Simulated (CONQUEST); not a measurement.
# Na (P6_3/mmc) in CONQUEST: a series of runs, part 2 of 2

CONQUEST 1.3. Earlier steps stand in the parts before.

**3. Band structure, LDA, collinear spin, antiferromagnetic start**

Input file Conquest_input:

```
IO.Title Na
IO.Coordinates coords.dat
IO.FractionalAtomicCoords F
IO.Iprint 2
IO.Iprint_init 1
General.NumberOfSpecies 2
General.PseudopotentialType hamann
General.DistanceUnits A
AtomMove.TypeOfRun static
AtomMove.FullStress T
Grid.GridCutoff 80
DM.SolutionMethod diagon
Diag.MPMesh F
Diag.kT 0.00183747
minE.SCTolerance 1e-6
SC.MaxIters 100
Spin.SpinPolarised T
Spin.FixSpin F
SC.LinearMixingFactor 0.3
SC.MaxPulay 8
minE.SelfConsistent F
General.LoadRho T
Diag.KspaceLines T
Diag.NumKptLines 12
Diag.NumKpts 8
IO.writeDOS T
%block ChemicalSpeciesLabel
1 22.990 Na_1
2 22.990 Na_2
%endblock
%block Na_1
Atom.SpinNeUp 4.7500
Atom.SpinNeDn 4.2500
%endblock
%block Na_2
Atom.SpinNeUp 4.2500
Atom.SpinNeDn 4.7500
%endblock
%block Diag.KpointLines
0.000000 0.000000 0.000000
0.500000 0.000000 0.000000
0.500000 0.000000 0.000000
0.500000 0.500000 0.000000
0.500000 0.500000 0.000000
0.000000 0.500000 0.000000
0.000000 0.500000 0.000000
0.000000 0.000000 0.000000
0.000000 0.000000 0.000000
0.000000 0.000000 0.500000
0.000000 0.000000 0.500000
0.500000 0.000000 0.500000
0.500000 0.000000 0.500000
0.500000 0.500000 0.500000
0.500000 0.500000 0.500000
0.000000 0.500000 0.500000
0.000000 0.500000 0.500000
0.000000 0.000000 0.500000
0.000000 0.500000 0.000000
0.000000 0.500000 0.500000
0.500000 0.000000 0.500000
0.500000 0.000000 0.000000
0.500000 0.500000 0.000000
0.500000 0.500000 0.500000
%endblock
```

Input file coords.dat:

```
    3.7670000000     0.0000000000     0.0000000000
    0.0000000000     6.1540000000     0.0000000000
    0.0000000000     0.0000000000     6.5246353920
4
  0.0000000000   4.6155000000   2.1748784618 1 T T T
  1.8835000000   4.6155000000   5.4371961578 2 T T T
  0.0000000000   1.5385000000   4.3497569302 1 T T T
  1.8835000000   1.5385000000   1.0874392342 2 T T T
```

Input file Conquest_input (of the self-consistent run):

```
IO.Title Na
IO.Coordinates coords.dat
IO.FractionalAtomicCoords F
IO.Iprint 2
IO.Iprint_init 1
General.NumberOfSpecies 2
General.PseudopotentialType hamann
General.DistanceUnits A
AtomMove.TypeOfRun static
AtomMove.FullStress T
Grid.GridCutoff 80
DM.SolutionMethod diagon
Diag.MPMesh T
Diag.GammaCentred T
Diag.MPMeshX 5
Diag.MPMeshY 3
Diag.MPMeshZ 3
Diag.kT 0.00183747
minE.SCTolerance 1e-6
SC.MaxIters 100
IO.AtomChargeOutput T
Spin.SpinPolarised T
Spin.FixSpin F
SC.LinearMixingFactor 0.3
SC.MaxPulay 8
IO.DumpChargeDensity T
IO.DumpTotPot T
%block ChemicalSpeciesLabel
1 22.990 Na_1
2 22.990 Na_2
%endblock
%block Na_1
Atom.SpinNeUp 4.7500
Atom.SpinNeDn 4.2500
%endblock
%block Na_2
Atom.SpinNeUp 4.2500
Atom.SpinNeDn 4.7500
%endblock
```

Potentials or basis: PseudoDojo NC LDA, DZP, grid cutoff 80 Ha.

On the command line:

```bash
> Conquest   # self-consistent run
> Conquest   # the run along the path, in the same folder
```

Standard output:

```text
Simulation cell dimensions:     3.7670 A  x     6.1540 A  x     6.5246 A

      Atomic coordinates (A )
         Atom         X         Y         Z  Species
            1    0.0000    8.7220    4.1099        1
            2    3.5593    8.7220   10.2748        2
            3    0.0000    2.9073    8.2198        1
            4    3.5593    2.9073    2.0550        2
    Using
        This calculation includes non-local pseudopotentials,
         with a maximum core radius of     10.33301948

    Job title: Na
    Job to be run: static calculation

    Ground state search:
      Support functions represented with PAO basis
      1:1 PAO to SF mapping
      Spin-polarised electrons; population difference free
      Solving for the K matrix using diagonalisation
      Using Fermi-Dirac smearing

    Integration grid size:     32 x   48 x   60

    Integration grid spacing:  0.118 A  x 0.128 A  x 0.109 A

    Number of species:  2
    --------------------------------------------------------
    |   #  mass (au)  Charge (e)  SF Rad (A )  NSF  Label  |
    --------------------------------------------------------
    |   1     22.990       9.000        5.641    9  Na_1   |
    |   2     22.990       9.000        5.641    9  Na_2   |
    --------------------------------------------------------

    LibXC version:  6. 2. 2
    Using the LDA functional Slater exchange
    Using the LDA functional Perdew & Wang

           radial cut-off to be used is taken to be max PAO cut-off radius for this species:   10.333019

           greatest ang. mom. for making density from PAOs:  1

           radial cut-off to be used is taken to be max PAO cut-off radius for this species:   10.333019

           greatest ang. mom. for making density from PAOs:  1
    Minimum blocs/proc is     1440. Maximum blocs/proc is     1440
    set_atom_dens: In set_atomic_density, electrons (spin=1):      18.000000000000
    set_atom_dens: In set_atomic_density, electrons (spin=2):      18.000000000000
 matrix_size & matrix_size_padH =           36          36

    Screened ion int: energy:    -148.704192386349 Ha

          Harris-Foulkes Energy            :      -182.410269016573665 Ha
          GroundState Energy (E-(1/2)TS)   :      -182.410791439906205 Ha
          Free Energy (E-TS)               :      -182.411313863238746 Ha
          DFT Total Energy                 :      -182.414135128647786 Ha
          Total number of electrons        :        36.000133679905169
          Number of electrons spin up      :        18.000066839952449
          Number of electrons spin down    :        18.000066839952719
          Spin polarisation (NeUP - NeDN)  :        -0.000000000000270
      | Number of electrons (u/d)=        18.000067       18.000067
      |* band energy as 2Tr[K.H] =       -43.428819891503323 Ha
      |  screened ion-ion energy =      -148.704192386348723 Ha
      |  Ha correction           =         1.393601696831999 Ha
      |  XC correction           =         8.329141564446379 Ha
      | GS Energy as E-(1/2)TS   =      -182.410791439906205 Ha
      | Free Energy as E-TS      =      -182.411313863238746 Ha
      |* Harris-Foulkes energy   =      -182.410269016573665 Ha
      |* DFT total energy        =      -182.414135128647786 Ha
      |  estimated accuracy      =         0.003866112074121 Ha
    get_E_and_F: Change in energy during last step of electronic optimisation:  0.00000E+00

    BIBLIOGRAPHY: Please consider citing the following references in the conquest.bib file

    CONQUEST:         Bowler2002pt, Miyazaki2004, Nakata2020
    Basis:            Bowler2019
    DM:               Bowler:2006xr
    Pseudopotentials: Hamann2013, Bowler2019
    XC references from LibXC:
      P. A. M. Dirac.,  Math. Proc. Cambridge Philos. Soc. 26, 376 (1930)
```

Results:

```
Band gap along the path : none (metal or under the smearing width)
Net moment              : 0.00 μB per cell
```

Levels at the corners of the path, in eV from the Fermi level:
Spin up:
```
point  band 14  band 15  band 16  band 17  band 18  band 19  band 20  band 21  band 22  band 23
    Γ   -25.52   -25.52   -25.52    -3.48     0.06     0.15     0.38     0.72     3.84     4.18
    X   -25.53   -25.53   -25.53    -0.78    -0.78     2.58     2.58     2.80     2.80     3.16
    S   -25.52   -25.52   -25.52     0.21     0.21     0.21     0.21     3.74     3.74     3.74
    Y   -25.52   -25.52   -25.52    -2.45    -2.45     0.88     0.88     1.35     1.35     6.51
    Γ   -25.52   -25.52   -25.52    -3.48     0.06     0.15     0.38     0.72     3.84     4.18
    Z   -25.52   -25.52   -25.52    -2.56    -2.56     1.23     1.23     1.64     1.64     5.10
    U   -25.53   -25.52   -25.52     0.06     0.06     0.15     0.15     3.84     3.84     4.18
    R   -25.53   -25.53   -25.53     0.88     0.88     0.88     0.88     1.35     1.35     1.35
    T   -25.52   -25.52   -25.52    -1.55    -1.55    -1.55    -1.55     6.27     6.27     6.27
    Z   -25.52   -25.52   -25.52    -2.56    -2.56     1.23     1.23     1.64     1.64     5.10
    Y   -25.52   -25.52   -25.52    -2.45    -2.45     0.88     0.88     1.35     1.35     6.51
    T   -25.52   -25.52   -25.52    -1.55    -1.55    -1.55    -1.55     6.27     6.27     6.27
    U   -25.53   -25.52   -25.52     0.06     0.06     0.15     0.15     3.84     3.84     4.18
    X   -25.53   -25.53   -25.53    -0.78    -0.78     2.58     2.58     2.80     2.80     3.16
    S   -25.52   -25.52   -25.52     0.21     0.21     0.21     0.21     3.74     3.74     3.74
    R   -25.53   -25.53   -25.53     0.88     0.88     0.88     0.88     1.35     1.35     1.35
```
Spin down:
```csv
point,band 16,band 17,band 18,band 19,band 20,band 21
Γ,-25.52,-3.48,0.06,0.15,0.38,0.72
X,-25.53,-0.78,-0.78,2.58,2.58,2.80
S,-25.52,0.21,0.21,0.21,0.21,3.74
Y,-25.52,-2.45,-2.45,0.88,0.88,1.35
Γ,-25.52,-3.48,0.06,0.15,0.38,0.72
Z,-25.52,-2.56,-2.56,1.23,1.23,1.64
U,-25.52,0.06,0.06,0.15,0.15,3.84
R,-25.53,0.88,0.88,0.88,0.88,1.35
T,-25.52,-1.55,-1.55,-1.55,-1.55,6.27
Z,-25.52,-2.56,-2.56,1.23,1.23,1.64
Y,-25.52,-2.45,-2.45,0.88,0.88,1.35
T,-25.52,-1.55,-1.55,-1.55,-1.55,6.27
U,-25.52,0.06,0.06,0.15,0.15,3.84
X,-25.53,-0.78,-0.78,2.58,2.58,2.80
S,-25.52,0.21,0.21,0.21,0.21,3.74
R,-25.53,0.88,0.88,0.88,0.88,1.35
```

Caveat: the log labels positions in bohr as Å; the box holds several primitive cells, so bands are folded and the points are those of the box's own zone; the basis of atomic orbitals isn't converged, which shifts pressures, moduli and gaps.

**4. Band structure, revPBE**

Edit Conquest_input of step 3 so:

```diff
@@ -2,11 +2,12 @@
 IO.Coordinates coords.dat
-IO.FractionalAtomicCoords F
+IO.FractionalAtomicCoords T
 IO.Iprint 2
 IO.Iprint_init 1
-General.NumberOfSpecies 2
+General.NumberOfSpecies 1
 General.PseudopotentialType hamann
-General.DistanceUnits A
+General.FunctionalType 102
+General.DifferentFunctional T
 AtomMove.TypeOfRun static
 AtomMove.FullStress T
-Grid.GridCutoff 80
+Grid.GridCutoff 100
 DM.SolutionMethod diagon
@@ -16,6 +17,2 @@
 SC.MaxIters 100
-Spin.SpinPolarised T
-Spin.FixSpin F
-SC.LinearMixingFactor 0.3
-SC.MaxPulay 8
 minE.SelfConsistent F
@@ -24,15 +21,6 @@
 Diag.NumKptLines 12
-Diag.NumKpts 8
+Diag.NumKpts 6
 IO.writeDOS T
 %block ChemicalSpeciesLabel
-1 22.990 Na_1
-2 22.990 Na_2
-%endblock
-%block Na_1
-Atom.SpinNeUp 4.7500
-Atom.SpinNeDn 4.2500
-%endblock
-%block Na_2
-Atom.SpinNeUp 4.2500
-Atom.SpinNeDn 4.7500
+1 22.990 Na
 %endblock
```

Input file coords.dat:

```
    7.1185983115     0.0000000000     0.0000000000
    0.0000000000    11.6293745709     0.0000000000
    0.0000000000     0.0000000000    12.3297739539
4
  0.0000000000   0.7500000000   0.3333333330 1 T T T
  0.5000000000   0.7500000000   0.8333333330 1 T T T
  0.0000000000   0.2500000000   0.6666666670 1 T T T
  0.5000000000   0.2500000000   0.1666666670 1 T T T
```

Input file Conquest_input (of the self-consistent run):

```
IO.Title Na
IO.Coordinates coords.dat
IO.FractionalAtomicCoords T
IO.Iprint 2
IO.Iprint_init 1
General.NumberOfSpecies 1
General.PseudopotentialType hamann
General.FunctionalType 102
General.DifferentFunctional T
AtomMove.TypeOfRun static
AtomMove.FullStress T
Grid.GridCutoff 100
DM.SolutionMethod diagon
Diag.MPMesh T
Diag.GammaCentred T
Diag.MPMeshX 6
Diag.MPMeshY 4
Diag.MPMeshZ 4
Diag.kT 0.00183747
minE.SCTolerance 1e-6
SC.MaxIters 100
IO.AtomChargeOutput T
IO.DumpChargeDensity T
%block ChemicalSpeciesLabel
1 22.990 Na
%endblock
```

Potentials or basis: PseudoDojo NC PBE, SZ, grid cutoff 100 Ha.

On the command line:

```bash
> Conquest   # self-consistent run
> Conquest   # the run along the path, in the same folder
```

Results (log left out):

```yaml
Band_gap_along_the_path: none (metal or under the smearing width)
```

Levels at the corners of the path, in eV from the Fermi level:
```
point  band 16  band 17  band 18  band 19  band 20
    Γ   -25.15    -3.80     0.19     0.66     1.07
    X   -25.15    -0.81    -0.81     4.13     4.13
    S   -25.15     0.63     0.63     0.63     0.63
    Y   -25.15    -2.73    -2.73     1.43     1.43
    Γ   -25.15    -3.80     0.19     0.66     1.07
    Z   -25.15    -2.85    -2.85     1.96     1.96
    U   -25.15     0.19     0.19     1.07     1.07
    R   -25.15     1.43     1.43     1.43     1.43
    T   -25.15    -1.76    -1.76    -1.76    -1.76
    Z   -25.15    -2.85    -2.85     1.96     1.96
    Y   -25.15    -2.73    -2.73     1.43     1.43
    T   -25.15    -1.76    -1.76    -1.76    -1.76
    U   -25.15     0.19     0.19     1.07     1.07
    X   -25.15    -0.81    -0.81     4.13     4.13
    S   -25.15     0.63     0.63     0.63     0.63
    R   -25.15     1.43     1.43     1.43     1.43
```

Caveat: the potentials were made for another functional, which shifts forces and pressure; the atomic basis is small; the box holds several primitive cells, so bands are folded and the points are those of the box's own zone; the basis of atomic orbitals isn't converged, which shifts pressures, moduli and gaps.

**5. The reference run**

An earlier run on the cell as given: functional PBE; potentials or basis PseudoDojo NC PBE, DZP, grid cutoff 120 Ha; k mesh 7 × 5 × 4; occupations fermi-dirac, width 0.05 eV; no spin polarisation.

* Pressure: -0.2 GPa
* Band gap on the k mesh: none (metal or under the smearing width)

**6. The runs side by side**

```tsv
task	level	potentials or basis	spin	k mesh	other keys	moment (μB)
band structure	RPBE	PseudoDojo NC PBE, DZP, grid cutoff 80 Ha	collinear, ferrimagnetic start	7 × 5 × 4	several, not listed	0.00
band structure	LDA	PseudoDojo NC LDA, DZP, grid cutoff 80 Ha	collinear, antiferromagnetic start	5 × 3 × 3	-	0.00
band structure	revPBE	PseudoDojo NC PBE, SZ, grid cutoff 100 Ha	off	6 × 4 × 4	-	-
single point	PBE	PseudoDojo NC PBE, DZP, grid cutoff 120 Ha	off	7 × 5 × 4	-	-
```

Alike in all rows: cell as given; smearing fermi-dirac 0.05 eV.


Absolute energies hang on the potentials; compare differences alone.
